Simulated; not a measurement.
# RbLaS2: response to strain

RbLaS2 is deformed so: equal xx and yy strain of +2 %. What stress and forces result, by LAPW, PAW and all-electron datasets made for the crystal?

Computed with an electronic-structure code (DFT LDA, scalar-relativistic, unless a step's input says otherwise).

## Step 1: The system as given

Symmetry: R-3m, No. 166, trigonal system. Conventional cell: a = 4.296 Å, b = 4.296 Å, c = 22.930 Å, α = 90.00°, β = 90.00°, γ = 120.00°. Rb (site symmetry -3m) is surrounded by 6 S at 3.37 Å. La (site symmetry -3m) has 6 S at 2.92 Å in its first shell of neighbours. S (site symmetry 3m) is surrounded by 3 La at 2.92 Å and 3 Rb at 3.37 Å.

Coordinates:

```
CELL_PARAMETERS angstrom
2.14800 1.24015 7.64333
-2.14800 1.24015 7.64333
0.00000 -2.48030 7.64333
ATOMIC_POSITIONS crystal
Rb 0.00000 0.00000 0.00000
La 0.50000 0.50000 0.50000
S 0.23370 0.23370 0.23370
S 0.76630 0.76630 0.76630
```

Atoms are numbered in the order of the input: Rb1, La2, S3, S4.

## Step 2: After the deformation

Space group R-3m before, R-3m after.

## Step 3: All-electron LAPW

File input.yaml:

```yaml
crystal:
  lattice:
    - [2.1909610745, 1.2649519661, 7.64333]
    - [-2.1909610745, 1.2649519661, 7.64333]
    - [0.0, -2.5299039323, 7.64333]
  atoms:
    - { symbol: Rb, position: [0.0, 0.0, 0.0] }
    - { symbol: La, position: [0.5, 0.5, 0.5] }
    - { symbol: S, position: [0.2337, 0.2337, 0.2337] }
    - { symbol: S, position: [0.7663, 0.7663, 0.7663] }
kpoints:
  mp_grid: { grid: [7, 7, 7] }
  band_path:
    path:
      - [0.0, 0.0, 0.0]
      - [0.5, 0.5, 0.5]
      - [0.8150737195, 0.1849262805, 0.5]
      - [0.5, -0.1849262805, 0.1849262805]
      - [0.5, 0.0, 0.0]
      - [0.0, 0.0, 0.0]
      - [0.3424631403, -0.3424631403, 0.0]
      - [0.6575368597, 0.0, 0.3424631403]
      - [0.5, 0.0, 0.5]
    npoints: 5
scf:
  occupations: { method: fermi_dirac, width: 0.01 }
hamiltonian:
  xc: lda
  pseudopotentials: { kind: all_electron, lapw: { basis_error: 0.0005 } }
output:
  forces: true
  stress: true
  eigenvalues: true
```

Run with:

```console
$ dft run input.yaml --threads 1 --pin off --max-ram 4096MiB --backend cpu --events-out ev --progress --plain --runs-dir out
```

What it wrote (excerpt; [...] marks lines left out):

```text
LAPW: plane waves up to 6.801 Å⁻¹, error target 5.0e-4 eV per atom; small_component_spin mean_spin; S in spheres of 1.377 Å, 14 of its electrons in bands, Dirac shells []; Rb in spheres of 1.583 Å, 25 of its electrons in bands, Dirac shells []; La in spheres of 1.583 Å, 29 of its [...]
Pseudopotentials: kind: all_electron
Pseudopotential: Rb, LAPW, valence charge 25, Koelling and Harmon's equation, gaussian nucleus
Pseudopotential: La, LAPW, valence charge 29, Koelling and Harmon's equation, gaussian nucleus
Pseudopotential: S, LAPW, valence charge 14, Koelling and Harmon's equation, gaussian nucleus
Functional definition: SPW92
[...]
Crystal: 4 atoms, lattice volume = 127.099 Å³
Basis set: ecut = 176.25097118086393 eV, 671 PW (Γ), FFT grids on a1−a3, a2−a3, a3, exchange–correlation at level 2
Bands: 50, of which v1, the nominal top of the filled ones, is band 41 counted from 1 (40 counted from 0)
Symmetry: 12 space group operations
Space group: R-3m (ITA 166), of the structure as read, at distance tolerance 5.0e-5 Å
k-points: 44 of 343
[...]
SCF iter   1: F=—  HF=-333629.689967 eV  |F-HF|=—  |Δ(HF+E_count)|=         —  Δρ=2.97e-2  dr2=2.92e0  ethr=3.56e-3  ⟨swp⟩=2.0  Hψ=13761  notcnv=0
[...]
the basis was enlarged: its passes take 384.3 KiB over the memory plan, 1 of 1 planned eigensolver slots
[...]
SCF iter  10: F=-333628.547658 eV  HF=-333628.547658 eV  |F-HF|=1.38e-8  |Δ(HF+E_count)|=  8.15e-10  Δρ=3.71e-6  dr2=2.83e-8  ethr=1.39e-10  ⟨swp⟩=3.0  Hψ=7040  notcnv=0
[...]
NSCF: frozen V_eff on 41 k-points
SCF converged after 10 iterations
Free energy (F): -333628.547658 eV
[...]
E sigma→0 (E₀):  -333628.547658 eV
Fermi energy:    7.443839 eV
[...]
--- Forces (eV/Å), atoms counted from 1 ---
  atom   1  Rb    -0.00000000     0.00000000     0.00000000
  atom   2  La     0.00000000     0.00000000    -0.00000000
  atom   3  S      0.00000000     0.00000000    -0.41426677
  atom   4  S      0.00000000    -0.00000000     0.41426677
[...]
--- Stress (GPa, compression-positive) ---
       -4.745424       0.000000       0.000000
        0.000000      -4.745424      -0.000000
        0.000000      -0.000000      -3.854002
  P = ⅓ Tr σ = -4.4483 GPa (-44.483 kbar)
--- Band table (eV; the first three rows and the last of 44) ---
[...]
```

Wall time 55 s (1 thread of Arm Neoverse V2, shared host); peak memory 0.53 GiB.

Read from it: pressure -4.45 GPa; gap 2.49 eV, indirect from Γ to F; largest force 0.414 eV/Å.

## Step 4: PAW with frozen cores

File input.yaml:

```yaml
crystal:
  lattice:
    - [2.1909610745, 1.2649519661, 7.64333]
    - [-2.1909610745, 1.2649519661, 7.64333]
    - [0.0, -2.5299039323, 7.64333]
  atoms:
    - { symbol: Rb, position: [0.0, 0.0, 0.0] }
    - { symbol: La, position: [0.5, 0.5, 0.5] }
    - { symbol: S, position: [0.2337, 0.2337, 0.2337] }
    - { symbol: S, position: [0.7663, 0.7663, 0.7663] }
kpoints:
  mp_grid: { grid: [7, 7, 7] }
scf:
  occupations: { method: fermi_dirac, width: 0.01 }
hamiltonian:
  xc: lda
  pseudopotentials: { kind: paw }
output:
  forces: true
  stress: true
  eigenvalues: true
  efg: { contact_densities: true }
```

Run with:

```console
$ dft run input.yaml --threads 1 --pin off --max-ram 4096MiB --backend cpu --events-out ev --progress --plain --runs-dir out
```

What it wrote:

```text
basis.fft_grid_basis auto: the FFT boxes are laid along the combinations [[1, 0, -1], [0, 1, -1], [0, 0, 1]] of the cell's own vectors, 4.382, 4.382 and 8.051 Å long. The dense box has 30×30×54 points. Along the cell's own vectors, as sized, it would have 54×54×54, 3.24 times as many. Of the 12 symmetry operations that the crystal satisfies within crystal.symmetry.tolerance (time reversal apart; of a slab, those that keep its plane) the dense box along the cell's own vectors carries 12, and the one as laid loses 8 of those. basis.fft_grid_basis: typed keeps the cell's own vectors: state it where this run's energies or levels are differenced outside the engine with another run's, or held beside a run that keeps those vectors.
Rb, La: output.efg is read without spin–orbit coupling, which moves field gradients at and beside such atoms by some per cent and up to a factor of two; PAW files take it under magnetization.noncollinear and magnetization.spin_orbit
Engine: dft
Pseudopotentials: kind: paw
Pseudopotential: Rb, paw, valence charge 9, recommended cutoff 420 eV (normal)
Pseudopotential: La, paw, valence charge 11, recommended cutoff 420 eV (normal)
Pseudopotential: S, paw, valence charge 6, recommended cutoff 420 eV (normal)
[... 1 set-up line as earlier in the session ...]
  exchange = slater_x
  correlation = pw_c
Crystal: 4 atoms, lattice volume = 127.099 Å³
Basis set: ecut = 420 eV, 2497 PW (Γ), FFT grids on a1−a3, a2−a3, a3
Bands: 20, of which v1, the nominal top of the filled ones, is band 16 counted from 1 (15 counted from 0)
[... 2 set-up lines as earlier in the session ...]
k-points: 44 of 343
Non-local potential: Rb, projectors of the file, l = 0: 3, l = 1: 2, l = 2: 2
Non-local potential: La, projectors of the file, l = 0: 3, l = 1: 2, l = 2: 2, l = 3: 3
Non-local potential: S, projectors of the file, l = 0: 2, l = 1: 2, l = 2: 2
PAW form: soft (Blöchl's): semilocal exchange-correlation on the pseudo side does not see the compensation charge
PAW frozen core: Rb, regenerated for the run's functional, and the local potential with it (the file was generated under x = pbe(κ = 0.804, μ = 0.2195149727645171), c = pbe(β = 0.06672455060314922))
PAW frozen core: La, regenerated for the run's functional, and the local potential with it (the file was generated under x = pbe(κ = 0.804, μ = 0.2195149727645171), c = pbe(β = 0.06672455060314922))
PAW frozen core: S, regenerated for the run's functional, and the local potential with it (the file was generated under x = pbe(κ = 0.804, μ = 0.2195149727645171), c = pbe(β = 0.06672455060314922))
PAW one-centre angular grid: Rb, 110 points (default); XC on 64 Gauss nodes
PAW one-centre angular grid: La, 590 points (default); XC on 64 Gauss nodes
PAW one-centre angular grid: S, 110 points (default); XC on 64 Gauss nodes
Initial density: superposition of atomic densities (neutral atoms: chi_scale 0, normalization atom), corrected by the library's trained network
Initial wavefunctions: pseudopotential atomic-orbital guess
Functional: x = slater, c = lda
SCF iter   1: F=—  HF=-10993.501428 eV  |F-HF|=—  |Δ(HF+E_count)|=         —  Δρ=5.80e-3  dr2=6.24e-2  ethr=1.77e-3  ⟨swp⟩=6.5  Hψ=4167  notcnv=0
preconditioner: auto → Resta (q_TF=auto, 2.168 Å⁻¹)  ε∞=3.9  [insulator: Δε(μ)=2.423 eV  Ē_g=10.204 eV  σ=0.010 eV  W_gap=1.00  n_scr=28 (ndim 8)  ℏωp=17.4 eV  f_vac=0.035  D(μ)=0.00/eV (n_scr^D=0)  ε∞_Penn≈3.9]
SCF iter   2: F=—  HF=-10993.483931 eV  |F-HF|=—  |Δ(HF+E_count)|=   1.75e-2  Δρ=2.46e-3  dr2=6.61e-3  ethr=1.95e-4  ⟨swp⟩=3.0  Hψ=1867  notcnv=0
SCF iter   3: F=—  HF=-10993.482586 eV  |F-HF|=—  |Δ(HF+E_count)|=   1.34e-3  Δρ=1.09e-3  dr2=1.49e-3  ethr=2.07e-5  ⟨swp⟩=3.3  Hψ=1830  notcnv=0
SCF iter   4: F=—  HF=-10993.482298 eV  |F-HF|=—  |Δ(HF+E_count)|=   2.89e-4  Δρ=1.35e-4  dr2=3.40e-5  ethr=4.65e-6  ⟨swp⟩=2.1  Hψ=1146  notcnv=0
SCF iter   5: F=—  HF=-10993.482309 eV  |F-HF|=—  |Δ(HF+E_count)|=   1.13e-5  Δρ=4.19e-5  dr2=2.58e-6  ethr=1.06e-7  ⟨swp⟩=2.0  Hψ=1231  notcnv=0
SCF iter   6: F=—  HF=-10993.482311 eV  |F-HF|=—  |Δ(HF+E_count)|=   2.02e-6  Δρ=6.99e-6  dr2=1.20e-7  ethr=8.05e-9  ⟨swp⟩=2.2  Hψ=1277  notcnv=0
SCF iter   7: F=-10993.482311 eV  HF=-10993.482311 eV  |F-HF|=3.15e-9  |Δ(HF+E_count)|=   6.63e-8  Δρ=1.62e-6  dr2=4.51e-9  ethr=3.13e-10  ⟨swp⟩=5.9  Hψ=4195  notcnv=0
SCF 1 converged in 7 iterations: F = -10993.482311 eV  dr2 = 4.51e-9
SCF converged after 7 iterations
Free energy (F): -10993.482311 eV
Harris-Foulkes:  -10993.482311 eV  (|F-HF|=3.15e-9)
Internal energy: -10993.482311 eV  (E = F + TS)
E sigma→0 (E₀):  -10993.482311 eV
Fermi energy:    5.864651 eV
--- Per-component energies (eV) ---
  E_band       = -162.555727
  E_kinetic    = 595.878301
  E_local      = -1250.942739  (includes V_loc(G=0)·N_el)
  E_nonlocal   = 336.275198
  E_hartree    = 366.914281
  E_xc         = -459.301116
  E_vxc        = -458.451237  (∫ρ·V_xc dr)
  E_paw        = -8905.971410  (= ΣΔE_a)
  E_vpaw       = -119.143345  (= ΣTr[D̂ρ^β])
  E_aug_tail   = 0.000001  (compensation charges beyond the density's cutoff)
  E_ewald      = -1677.235199
  E_core_change = 0.900371  (= ΣΔE_core)
  E_smearing   = -0.000000  (= −TS)
  E_closure    = -0.000000  (closes the sum)
  Σ components = -10993.482311   (vs F -10993.482311, Δ=0.00e0)
--- Forces (eV/Å), atoms counted from 1 ---
  atom   1  Rb    -0.00000000    -0.00000000     0.00000000
  atom   2  La     0.00000000    -0.00000000    -0.00000000
  atom   3  S      0.00000000     0.00000000    -0.41681227
  atom   4  S      0.00000000    -0.00000000     0.41681227
  max |Σ_I F_I| component: 2.30e-31 eV/Å
--- Stress (GPa, compression-positive) ---
       -4.758794       0.000000       0.000000
        0.000000      -4.758794      -0.000000
        0.000000      -0.000000      -3.863378
  P = ⅓ Tr σ = -4.4603 GPa (-44.603 kbar)
--- PAW observables at the nuclei: V_zz in 10²¹ V/m², potentials from the cell's mean, atoms counted from 1 ---
  atom   1  Rb V_zz =    -3.635680   η = 0.0000   by run symmetry: allowed
            electrostatic potential = -5306.337686 V   contact ρ = 360324.057534 e/Å³
  atom   2  La V_zz =    +6.680723   η = 0.0000   by run symmetry: allowed
            electrostatic potential = -9870.526333 V   contact ρ = 2238434.703842 e/Å³
  atom   3  S  V_zz =    +0.268575   η = 0.0000   by run symmetry: allowed
            electrostatic potential = -1633.721796 V   contact ρ = 19602.935377 e/Å³
  atom   4  S  V_zz =    +0.268575   η = 0.0000   by run symmetry: allowed
            electrostatic potential = -1633.721796 V   contact ρ = 19602.935377 e/Å³
--- Band table (eV; the first three rows and the last of 44) ---
  k-point 0: bands = ["-26.5262", "-20.7521", "-10.4170", "-10.0418", "-10.0418", "-5.8437", "-5.5784", "-4.7728", "-4.7728", "-4.3457", "2.5556", "3.2893", "3.2893", "4.4747", "4.6064", "4.6064", "7.9427", "8.0421", "8.1109", "8.1109"]
  k-point 1: bands = ["-26.5218", "-20.7483", "-10.3851", "-10.1476", "-10.0578", "-5.7466", "-5.5768", "-4.7886", "-4.7875", "-4.4319", "2.7569", "3.2980", "3.3720", "4.1111", "4.4949", "4.5068", "7.7681", "8.0662", "8.0752", "8.1406"]
  k-point 2: bands = ["-26.5118", "-20.7398", "-10.3816", "-10.2936", "-10.0932", "-5.7190", "-5.4635", "-4.8200", "-4.7880", "-4.5846", "2.9980", "3.2655", "3.5229", "3.6643", "4.3219", "4.4683", "7.6182", "8.0114", "8.0270", "8.1260"]
  k-point 43: bands = ["-26.5218", "-20.7484", "-10.3822", "-10.1481", "-10.0578", "-5.9457", "-5.3111", "-4.7874", "-4.7471", "-4.5439", "3.0122", "3.1076", "3.4014", "4.1686", "4.2755", "4.4408", "7.6472", "8.0590", "8.0605", "8.1552"]
```

It took 9.3 s on 1 thread of Arm Neoverse V2, shared host; peak memory 0.47 GiB.

Result: pressure -4.46 GPa; gap on the k mesh 2.53 eV (an odd mesh misses the zone boundary); largest force 0.417 eV/Å; Vzz Rb1 -3.64 (η = 0.00), La2 6.68 (η = 0.00), S3 0.27 (η = 0.00) (10²¹ V/m²).

## Step 5: All-electron PAW on datasets made for the crystal

input.yaml: that of step 4 with these lines changed.

```diff
@@ -16,3 +16,3 @@
   xc: lda
-  pseudopotentials: { kind: paw }
+  pseudopotentials: { kind: all_electron, datasets: crystal }
 output:
```

Run with:

```console
$ dft run input.yaml --threads 1 --pin off --max-ram 4096MiB --backend cpu --events-out ev --progress --plain --runs-dir out
```

What it wrote (excerpt; [...] marks lines left out):

```text
[...]
Rb, La: output.efg is read without spin–orbit coupling, which moves field gradients at and beside such atoms by some per cent and up to a factor of two; PAW files take it under magnetization.noncollinear and magnetization.spin_orbit
[...]
[... 1 set-up line as earlier in the session ...]
Pseudopotential: Rb, paw, valence charge 9, recommended cutoff 240 eV (normal), Koelling and Harmon's equation, gaussian nucleus
Pseudopotential: La, paw, valence charge 11, recommended cutoff 240 eV (normal), Koelling and Harmon's equation, gaussian nucleus
Pseudopotential: S, paw, valence charge 6, recommended cutoff 240 eV (normal), Koelling and Harmon's equation, gaussian nucleus
[... 1 set-up line as earlier in the session ...]
[...]
Crystal: 4 atoms, lattice volume = 127.099 Å³
Basis set: ecut = 240 eV, 1087 PW (Γ), FFT grids on a1−a3, a2−a3, a3
[...]
  P = ⅓ Tr σ = -4.4481 GPa (-44.481 kbar)
--- PAW observables at the nuclei: V_zz in 10²¹ V/m², potentials from the cell's mean, atoms counted from 1 ---
  atom   1  Rb V_zz =    -3.621418   η = 0.0000   by run symmetry: allowed
            electrostatic potential = -5302.273323 V   contact ρ = 360389.479623 e/Å³
  atom   2  La V_zz =    +6.799823   η = 0.0000   by run symmetry: allowed
            electrostatic potential = -9865.665680 V   contact ρ = 2237947.456760 e/Å³
  atom   3  S  V_zz =    +0.269710   η = 0.0000   by run symmetry: allowed
            electrostatic potential = -1630.443187 V   contact ρ = 19620.707775 e/Å³
  atom   4  S  V_zz =    +0.269710   η = 0.0000   by run symmetry: allowed
            electrostatic potential = -1630.443187 V   contact ρ = 19620.707775 e/Å³
--- Band table (eV; the first three rows and the last of 44) ---
  k-point 0: bands = ["-24.9424", "-19.1702", "-8.8358", "-8.4616", "-8.4616", "-4.2638", "-3.9985", "-3.1926", "-3.1926", "-2.7658", "4.1349", "4.8684", "4.8684", "6.0542", "6.1859", "6.1859", "9.5381", "9.6212"]
[...]
```

Run time: 21 s. Hardware: 1 thread of Arm Neoverse V2, shared host; peak memory 0.75 GiB.

Result: pressure -4.45 GPa; gap on the k mesh 2.52 eV (an odd mesh misses the zone boundary); largest force 0.414 eV/Å; Vzz Rb1 -3.62 (η = 0.00), La2 6.80 (η = 0.00), S3 0.27 (η = 0.00) (10²¹ V/m²).

## Step 6: Stress and forces compared

Stress (GPa, compression positive):

| method | xx | yy | zz | yz | xz | xy |
| --- | --- | --- | --- | --- | --- | --- |
| LAPW | -4.75 | -4.75 | -3.85 | 0.00 | 0.00 | 0.00 |
| PAW | -4.76 | -4.76 | -3.86 | 0.00 | 0.00 | 0.00 |
| crystal datasets | -4.75 | -4.75 | -3.85 | 0.00 | 0.00 | 0.00 |

Forces (eV/Å):

| atom | LAPW x | LAPW y | LAPW z | PAW x | PAW y | PAW z | crystal datasets x | crystal datasets y | crystal datasets z |
| --- | --- | --- | --- | --- | --- | --- | --- | --- | --- |
| Rb1 | 0.000 | 0.000 | 0.000 | 0.000 | 0.000 | 0.000 | 0.000 | 0.000 | 0.000 |
| La2 | 0.000 | 0.000 | 0.000 | 0.000 | 0.000 | 0.000 | 0.000 | 0.000 | 0.000 |
| S3 | 0.000 | 0.000 | -0.414 | 0.000 | 0.000 | -0.417 | 0.000 | 0.000 | -0.414 |
| S4 | 0.000 | 0.000 | 0.414 | 0.000 | 0.000 | 0.417 | 0.000 | 0.000 | 0.414 |

```
          method  pressure (GPa)  gap on the k mesh (eV)  largest force (eV/Å)  Vzz Rb1 (10²¹ V/m²)  Vzz La2 (10²¹ V/m²)  Vzz S3 (10²¹ V/m²)  SCF cycles, by the record's count
            LAPW           -4.45                    2.52                 0.414                    –                    –                   –                                 10
             PAW           -4.46                    2.53                 0.417                -3.64                 6.68                0.27                                  7
crystal datasets           -4.45                    2.52                 0.414                -3.62                 6.80                0.27                                  9
```

## Step 7: Outcome

```
                                 quantity                                              value
                                 pressure  LAPW -4.45, PAW -4.46, crystal datasets -4.45 GPa
largest shear or deviatoric stress (LAPW)                                           0.59 GPa
```

What this shows: The largest part of the stress beyond the pressure is 0.59 GPa in size, in the zz component; the atoms are carried along and not relaxed. No run of the undeformed cell stands beside it, so pressure and stress hold what the given cell had before the change, as far as its symmetry allows. PAW: stress within 0.02 GPa of LAPW, forces within 3 meV/Å. Crystal datasets: stress within 0.01 GPa of LAPW, forces within 1 meV/Å. Spin-orbit coupling is left out, though the cell holds La; in elements this heavy it can shift bands and gaps by tenths of an eV.

The gaps are Kohn-Sham values of a semilocal functional, not quasiparticle or optical gaps. Such gaps usually fall short of the measured ones.
